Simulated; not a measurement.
Debugging a convergence test of the plane-wave cutoff of LuSe2, space group P4/nmm (unnamed code's Python interface).

Script `run_ecut.py`:
```python
"""Cutoff test for LuSe2."""

import warnings

import dft as az
import pandas as pd
from pymatgen.core import Lattice, Structure
from pymatgen.io.ase import AseAtomsAdaptor


def main() -> None:
    warnings.simplefilter("ignore", az.DeckWarning)

    pmg_structure = Structure(
        Lattice([[4.005605, 0.0, 0.0], [0.0, 4.005605, 0.0], [0.0, 0.0, 8.123904]]),
        ["Lu", "Lu", "Se", "Se", "Se", "Se"],
        [
            [0.0, 0.5, 0.727119],
            [0.5, 0.0, 0.272881],
            [0.0, 0.5, 0.370953],
            [0.5, 0.0, 0.629047],
            [0.0, 0.0, 0.0],
            [0.5, 0.5, 0.0],
        ],
    )
    system = az.Crystal.from_ase(AseAtomsAdaptor.get_atoms(pmg_structure))

    calc = (
        system.calculation()
        .functional(az.Functional.PBESOL, dispersion="D4")
        .kpoints(6, 6, 4)
        .occupations("fixed")
        .stress()
    )

    rows = []
    for value in [250, 300, 350, 400]:
        report = calc.basis(value).run(threads=1, pin="off").report
        rows.append((value, report["free_energy_ev"] / len(report["lattice"]["sites"]), report["n_iterations"], sum(report["stress_gpa"][i][i] for i in range(3)) / 3, report["n_pw"]))

    table = pd.DataFrame(rows, columns=["cutoff (eV)", "F/atom (eV)", "iterations", "P (GPa)", "plane waves"])
    print(table.round(5).to_string(index=False))

    # the last row is the reference
    for row in rows[:-1]:
        shift = 1000 * (row[1] - rows[-1][1])
        print(f"{row[0]}: {shift:+.2f} meV/atom" + ("  (within 1 meV)" if abs(shift) < 1 else ""))


if __name__ == "__main__":
    main()
```

`python run_ecut.py` gives:
```text
RunWarning: iter 1: σ=0 fill of 57 bands saw a band overlap (occupied 15.9548 eV > unoccupied 11.2763 eV) — on an unconverged iterate often a transient of an unconverged empty band; one that stands at the close is told there (band_overlap_at_count); if the [...]
RunWarning: a fill by count may have filled part of one level: at k-index 9 the highest filled band, 11.129523 eV, and the lowest empty band, 11.129523 eV, stand 3.553e-15 eV apart, within the solve's uncertainty, 3.162e-4 eV. If they are one level, whatever [...]
RunWarning: the bands overlap at the fill by count (57 filled at each k-point of a channel): the highest filled level, 16.000413 eV at k-index 27, stands 4.8709 eV over the lowest empty one, 11.129523 eV at k-index 9, so that a fill of the lowest levels lies [...]
 cutoff (eV)  F/atom (eV)  iterations  P (GPa)  plane waves
         250  -8487.63502           9 -1.65816         1181
         300  -8488.13981           9 -2.69842         1531
         350  -8488.16805           9 -2.77350         1945
         400  -8488.16962           9 -2.79360         2387
250: +534.61 meV/atom
300: +29.81 meV/atom
350: +1.57 meV/atom
```
(Warnings from the package without file and line, shortened, repeats left out.)

The script ran to its end, but the result can't be trusted. Why?

The fault: fixed occupations, though the bands overlap at this level of theory. The change:

```diff
--- before
+++ after
@@ -31,3 +31,3 @@
         .kpoints(6, 6, 4)
-        .occupations("fixed")
+        .occupations("fermi_dirac", width=0.1)
         .stress()
```

After the fix:

```console
$ python run_ecut.py
 cutoff (eV)  F/atom (eV)  iterations  P (GPa)  plane waves
         250  -8487.80607          10 -2.59380         1181
         300  -8488.31050          10 -3.63675         1531
         350  -8488.33860          10 -3.70935         1945
         400  -8488.34019          10 -3.72871         2387
250: +534.12 meV/atom
300: +29.68 meV/atom
350: +1.58 meV/atom
```

Dispersion corrections can be off by several per cent in the lattices of metals, and by several GPa in the pressure at a fixed cell. Pressure is positive in compression. This cell is a computed structure, which may not be the phase found in nature. Shifts are counted from the last row, which is itself no proven limit. The script silences the warnings on its input, which a real study should read. Timing: 59 s on 1 thread of Arm Neoverse V1 (shared host), peak memory 0.65 GiB.
